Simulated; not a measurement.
# CH4OSSi: one molecule under many settings

How do the results and run time of CH4OSSi respond when the settings are drawn wide?

Method: the settings change from run to run; program: unnamed code, Gaussian basis.

## 1. The molecule

An earlier PBE0-D4 in a triple-zeta def2 set relaxation fixed the geometry.

8 atoms, charge 0, spin multiplicity 1.

Atoms are counted from 1 here; the program's logs count them from 0.

Bond lengths: C1–O2 1.418 Å, C1–S4 1.860 Å, C1–H5 1.091 Å, C1–H6 1.091 Å, O2–Si3 1.664 Å, Si3–S4 2.124 Å, Si3–H7 1.485 Å, Si3–H8 1.485 Å. Angles: O2–C1–S4 103.9°, O2–C1–H5 111.0°, O2–C1–H6 111.0°, S4–C1–H5 110.1°, S4–C1–H6 110.1°, H5–C1–H6 110.6°, C1–O2–Si3 98.8°, O2–Si3–S4 85.6°, O2–Si3–H7 113.6°, O2–Si3–H8 113.6°, S4–Si3–H7 117.1°, S4–Si3–H8 117.1°, H7–Si3–H8 108.5°, C1–S4–Si3 71.8°.

Geometry (Å):

```
C    -0.4044    1.0856   -0.1920
O     0.3395    0.4678    0.8451
Si    0.4353   -1.0668    0.2099
S    -0.6796   -0.2837   -1.4198
H     0.1654    1.8938   -0.6534
H    -1.3620    1.4536    0.1799
H     1.8244   -1.5081   -0.0722
H    -0.2264   -2.0992    1.0468
```

## 2. B97/def2-TZVPP

This run has the search for lower states set to light.

in.yaml

```yaml
crystal:
  periodic: [false, false, false]
  atoms:
    - {symbol: C, position_ang: [-0.404392, 1.085596, -0.191950]}
    - {symbol: O, position_ang: [0.339529, 0.467763, 0.845139]}
    - {symbol: Si, position_ang: [0.435266, -1.066801, 0.209909]}
    - {symbol: S, position_ang: [-0.679628, -0.283718, -1.419769]}
    - {symbol: H, position_ang: [0.165375, 1.893795, -0.653419]}
    - {symbol: H, position_ang: [-1.362032, 1.453553, 0.179949]}
    - {symbol: H, position_ang: [1.824424, -1.508069, -0.072223]}
    - {symbol: H, position_ang: [-0.226444, -2.099219, 1.046764]}
basis:
  gaussian: {orbitals: def2-TZVPP}
hamiltonian: {xc: {name: B97}}
scf: {lower_state_search: light}
output: {forces: true}
```

Command:

```
$ dft run in.yaml --threads 2 --pin off --events-out ev --progress --plain --max-ram 4352MiB
```

Output, shortened:

```text
Functional definition: B97
  name "B97"
  cite "Becke, J. Chem. Phys. 107, 8554 (1997) doi:10.1063/1.475007"
[...]
      + integral(e_c_pw_opposite_spin*poly(b97_u_opposite, cos0, cos1, cos2))
1154 factors; their error is unknown
[...]
mean field -21861.45982252 eV, -803.3938302479 hartree, gradient 5.1e-5 eV, S^2 0.000000; 0 other end points of the search recorded, 0 dependent functions left out
[...]
reference -21861.45984674 eV, -803.3938311379 hartree; 24, 24 occupied and 178, 178 virtual orbitals, 1154 factors
Total energy: -21861.45984674 eV, -803.3938311379 hartree
Atom 0 at    -0.404392     1.085596    -0.191950 Å, force    -0.114093     0.402196     0.003452 eV/Å
Atom 1 at     0.339529     0.467763     0.845139 Å, force     0.148518     0.038987     0.292772 eV/Å
Atom 2 at     0.435266    -1.066801     0.209909 Å, force     0.140704    -0.296880     0.101030 eV/Å
Atom 3 at    -0.679628    -0.283718    -1.419769 Å, force    -0.165681    -0.192983    -0.405621 eV/Å
Atom 4 at     0.165375     1.893795    -0.653419 Å, force     0.001360     0.028288    -0.001059 eV/Å
Atom 5 at    -1.362032     1.453553     0.179949 Å, force    -0.013231     0.024072     0.006902 eV/Å
Atom 6 at     1.824424    -1.508069    -0.072223 Å, force    -0.017124    -0.007122     0.011266 eV/Å
Atom 7 at    -0.226444    -2.099219     1.046764 Å, force     0.019548     0.003443    -0.008742 eV/Å
Dipole moment:     0.014450     0.022168     0.038189 e Å
```

It took 11 s on 2 threads of Arm Neoverse V1, shared host; peak memory 0.52 GiB.

Largest force 0.479 eV/Å, dipole 0.22 D.

## 3. LC-wPBE/x2c-TZVPPall

This run has charge +1, multiplicity 2, a point charge of 0.50 e beside it, the search for lower states set to off.

Edit in.yaml of step 2 so:

```diff
@@ -12,5 +12,7 @@
 basis:
-  gaussian: {orbitals: def2-TZVPP}
-hamiltonian: {xc: {name: B97}}
-scf: {lower_state_search: light}
+  gaussian: {orbitals: x2c-TZVPPall, point_charges: [{charge: 0.50, position_ang: [5.051, -0.466, 0.344]}]}
+total_charge: 1
+magnetization: {spin_polarized: true, initial_magnetization: 1}
+hamiltonian: {xc: {name: LC-wPBE}}
+scf: {lower_state_search: off}
 output: {forces: true}
```

Launched as before.

Output, shortened:

```text
Functional definition: LC-wPBE
  name "LC-wPBE"
  cite "Vydrov & Scuseria, J. Chem. Phys. 125, 234109 (2006) doi:10.1063/1.2409292"
  cite "Heyd & Scuseria, J. Chem. Phys. 120, 7274 (2004) doi:10.1063/1.1668634"
  cite "Ernzerhof & Perdew, J. Chem. Phys. 109, 3313 (1998) doi:10.1063/1.476928"
  cite "Perdew, Burke & Ernzerhof, Phys. Rev. Lett. 77, 3865 (1996) doi:10.1103/PhysRevLett.77.3865"
  parent pbe
[...]
1161 factors; their error is unknown
344 factors; integrals over basis functions are off by at most 2.8e-5 eV
[...]
mean field -21894.92485218 eV, -804.6236474047 hartree, gradient 6.0e-6 eV, S^2 0.757155; 0 other end points of the search recorded, 0 dependent functions left out
[...]
reference -21894.92485219 eV, -804.6236474049 hartree; 24, 23 occupied and 178, 179 virtual orbitals, 1161 factors
Total energy: -21894.92485219 eV, -804.6236474049 hartree
Relativity: scalar
Atom 0 at    -0.404392     1.085596    -0.191950 Å, force     0.418512    -0.469075     0.600136 eV/Å
Atom 1 at     0.339529     0.467763     0.845139 Å, force    -0.332146    -0.230987    -0.971208 eV/Å
Atom 2 at     0.435266    -1.066801     0.209909 Å, force     1.192682    -0.756830     2.402677 eV/Å
Atom 3 at    -0.679628    -0.283718    -1.419769 Å, force    -0.655669     1.043226    -0.646289 eV/Å
Atom 4 at     0.165375     1.893795    -0.653419 Å, force    -0.095224     0.026979    -0.328486 eV/Å
Atom 5 at    -1.362032     1.453553     0.179949 Å, force    -0.231562    -0.019227    -0.227097 eV/Å
Atom 6 at     1.824424    -1.508069    -0.072223 Å, force    -0.277468     0.205223    -0.420365 eV/Å
Atom 7 at    -0.226444    -2.099219     1.046764 Å, force    -0.235092     0.186560    -0.446440 eV/Å
Dipole moment:    -0.328943    -0.039456    -0.416206 e Å
Checks for a lower state left out: stability, starts, cluster_reference, orbital_swaps, neighbouring_geometries, increment
```

It took 5.5 s on 2 threads of Arm Neoverse V1, shared host; peak memory 0.35 GiB.

Largest force 2.787 eV/Å, ⟨S²⟩ 0.757.

## 4. CAM-B3LYP/ANO-RCC-VTZP

This run has coordinates scaled by 0.96, D3(BJ) with three-body dispersion.

in.yaml

```yaml
crystal:
  periodic: [false, false, false]
  atoms:
    - {symbol: C, position_ang: [-0.388217, 1.042172, -0.184272]}
    - {symbol: O, position_ang: [0.325948, 0.449052, 0.811334]}
    - {symbol: Si, position_ang: [0.417856, -1.024129, 0.201512]}
    - {symbol: S, position_ang: [-0.652443, -0.272369, -1.362978]}
    - {symbol: H, position_ang: [0.158760, 1.818043, -0.627282]}
    - {symbol: H, position_ang: [-1.307551, 1.395411, 0.172751]}
    - {symbol: H, position_ang: [1.751447, -1.447747, -0.069334]}
    - {symbol: H, position_ang: [-0.217387, -2.015251, 1.004894]}
basis:
  gaussian: {orbitals: ANO-RCC-VTZP}
hamiltonian: {xc: {name: CAM-B3LYP}, dispersion: d3bjatm}
output: {forces: true}
```

The command is unchanged.

Output, shortened:

```text
Functional definition: CAM-B3LYP
  name "CAM-B3LYP"
  cite "Yanai, Tew & Handy, Chem. Phys. Lett. 393, 51 (2004) doi:10.1016/j.cplett.2004.06.011"
  cite "Iikura, Tsuneda, Yanai & Hirao, J. Chem. Phys. 115, 3540 (2001) doi:10.1063/1.1383587"
  cite "Becke, Phys. Rev. A 38, 3098 (1988) doi:10.1103/PhysRevA.38.3098"
  cite "Lee, Yang & Parr, Phys. Rev. B 37, 785 (1988) doi:10.1103/PhysRevB.37.785"
  cite "Vosko, Wilk & Nusair, Can. J. Phys. 58, 1200 (1980) doi:10.1139/p80-159"
[...]
  # Exact exchange under (alpha + beta erf(omega r))/r, Becke's under what is left of 1/r.
[...]
1357 factors; their error is unknown
390 factors; integrals over basis functions are off by at most 9.6e-6 eV
[...]
mean field -21912.25387811 eV, -805.2604773612 hartree, gradient 1.5e-5 eV, S^2 0.000000; 0 other end points of the search recorded, 0 dependent functions left out
[...]
reference -21912.25401959 eV, -805.2604825606 hartree; 24, 24 occupied and 160, 160 virtual orbitals, 1357 factors
Total energy: -21912.40995694 eV, -805.2662131525 hartree
Relativity: scalar
Atom 0 at    -0.388217     1.042172    -0.184272 Å, force    -0.547547     0.857816    -0.550330 eV/Å
Atom 1 at     0.325948     0.449052     0.811334 Å, force     1.127274     1.033982     2.612318 eV/Å
Atom 2 at     0.417856    -1.024129     0.201512 Å, force     0.664928    -2.045422     0.138201 eV/Å
Atom 3 at    -0.652443    -0.272369    -1.362978 Å, force    -1.167925    -0.614305    -2.465093 eV/Å
Atom 4 at     0.158760     1.818043    -0.627282 Å, force     0.718209     1.263957    -0.649509 eV/Å
Atom 5 at    -1.307551     1.395411     0.172751 Å, force    -1.363080     0.664063     0.486063 eV/Å
Atom 6 at     1.751447    -1.447747    -0.069334 Å, force     1.030379    -0.364935    -0.193016 eV/Å
Atom 7 at    -0.217387    -2.015251     1.004894 Å, force    -0.462238    -0.795155     0.621366 eV/Å
Dipole moment:     0.005156     0.028917     0.024718 e Å
```

Wall time 15 s (2 threads of Arm Neoverse V1, shared host); peak memory 0.68 GiB.

Largest force 3.027 eV/Å, dipole 0.18 D.

## 5. PBE0/def2-mTZVPP

Set apart from the defaults: D4 dispersion, high accuracy.

in.yaml

```yaml
crystal:
  periodic: [false, false, false]
  atoms:
    - {symbol: C, position_ang: [-0.404392, 1.085596, -0.191950]}
    - {symbol: O, position_ang: [0.339529, 0.467763, 0.845139]}
    - {symbol: Si, position_ang: [0.435266, -1.066801, 0.209909]}
    - {symbol: S, position_ang: [-0.679628, -0.283718, -1.419769]}
    - {symbol: H, position_ang: [0.165375, 1.893795, -0.653419]}
    - {symbol: H, position_ang: [-1.362032, 1.453553, 0.179949]}
    - {symbol: H, position_ang: [1.824424, -1.508069, -0.072223]}
    - {symbol: H, position_ang: [-0.226444, -2.099219, 1.046764]}
basis:
  gaussian: {orbitals: def2-mTZVPP}
hamiltonian: {xc: {name: PBE0}, dispersion: d4}
accuracy: high
```

The command is unchanged.

Output:

```text
Functional definition: PBE0
  name "PBE0"
  cite "Adamo & Barone, J. Chem. Phys. 110, 6158 (1999) doi:10.1063/1.478522"
  cite "Perdew, Burke & Ernzerhof, Phys. Rev. Lett. 77, 3865 (1996) doi:10.1103/PhysRevLett.77.3865"
  parent pbe
  parameter a = 0.25
  parameter kappa = 0.804
  parameter beta = 0.06672455060314922
  exchange = (1 - a)*pbe_x(kappa = kappa, mu = beta*pi^2/3) + a*exact_x
  correlation = pbe_c(beta = beta)
2387 factors; integrals over basis functions are off by at most 3.8e-9 eV
mean field evaluation 1: about -21849.5825 eV, gradient 4.8e1 eV
mean field evaluation 2: about -21841.5962 eV, gradient 8.0e1 eV
mean field evaluation 4: about -21853.6430 eV, gradient 3.2e0 eV
mean field evaluation 8: about -21853.8903 eV, gradient 5.5e-1 eV
mean field evaluation 16: about -21853.8912 eV, gradient 4.6e-5 eV
mean field -21853.89116525 eV, -803.1156872235 hartree, gradient 5.3e-8 eV, S^2 0.000000; 0 other end points of the search recorded, 0 dependent functions left out
reference -21853.89116795 eV, -803.1156873226 hartree; 24, 24 occupied and 93, 93 virtual orbitals, 2387 factors
Total energy: -21854.04846847 eV, -803.1214680101 hartree
```

Run time: 6.5 s. Hardware: 2 threads of Arm Neoverse V1, shared host; peak memory 0.46 GiB.

## 6. rPW86-PBE/def2-SVP

Options: density fitting with def2-universal-jkfit, a grid of angular degree 23, D3(BJ) with three-body dispersion, high accuracy.

Edit in.yaml of step 5 so:

```diff
@@ -12,4 +12,5 @@
 basis:
-  gaussian: {orbitals: def2-mTZVPP}
-hamiltonian: {xc: {name: PBE0}, dispersion: d4}
+  gaussian: {orbitals: def2-SVP, fitting: {mean_field: def2-universal-jkfit}, final_grid: {core_spheres: 8, valence_spheres: 7, degree: 23}}
+hamiltonian: {xc: {name: rPW86-PBE}, dispersion: d3bjatm}
 accuracy: high
+output: {forces: true}
```

Same command.

Output, shortened:

```text
Functional definition: rPW86-PBE
  name "rPW86-PBE"
  cite "Murray, Lee & Langreth, J. Chem. Theory Comput. 5, 2754 (2009) doi:10.1021/ct900365q"
  cite "Perdew, Burke & Ernzerhof, Phys. Rev. Lett. 77, 3865 (1996) doi:10.1103/PhysRevLett.77.3865"
  parent pbe
[...]
480 factors; integrals over basis functions are off by at most 3.4e-1 eV
[...]
mean field -21878.25640001 eV, -804.0110930856 hartree, gradient 3.2e-8 eV, S^2 0.000000; 0 other end points of the search recorded, 0 dependent functions left out
[...]
reference -21878.25641156 eV, -804.0110935100 hartree; 24, 24 occupied and 60, 60 virtual orbitals, 480 factors
Total energy: -21878.44363880 eV, -804.0179739840 hartree
Atom 0 at    -0.404392     1.085596    -0.191950 Å, force     0.038728     0.095255     0.121403 eV/Å
Atom 1 at     0.339529     0.467763     0.845139 Å, force     0.215725     0.888843     0.864926 eV/Å
Atom 2 at     0.435266    -1.066801     0.209909 Å, force     0.314037    -1.171774    -0.043482 eV/Å
Atom 3 at    -0.679628    -0.283718    -1.419769 Å, force    -0.457755    -0.211272    -0.950592 eV/Å
Atom 4 at     0.165375     1.893795    -0.653419 Å, force     0.227833     0.476974    -0.256454 eV/Å
Atom 5 at    -1.362032     1.453553     0.179949 Å, force    -0.503957     0.266038     0.142819 eV/Å
Atom 6 at     1.824424    -1.508069    -0.072223 Å, force     0.278683    -0.115537    -0.046245 eV/Å
Atom 7 at    -0.226444    -2.099219     1.046764 Å, force    -0.113295    -0.228527     0.167626 eV/Å
Dipole moment:     0.010726     0.014595     0.027362 e Å
```

Run time: 0.8 s. Hardware: 2 threads of Arm Neoverse V1, shared host.

Largest force 1.259 eV/Å, dipole 0.16 D.

(Part 1 of 2 ends here.)
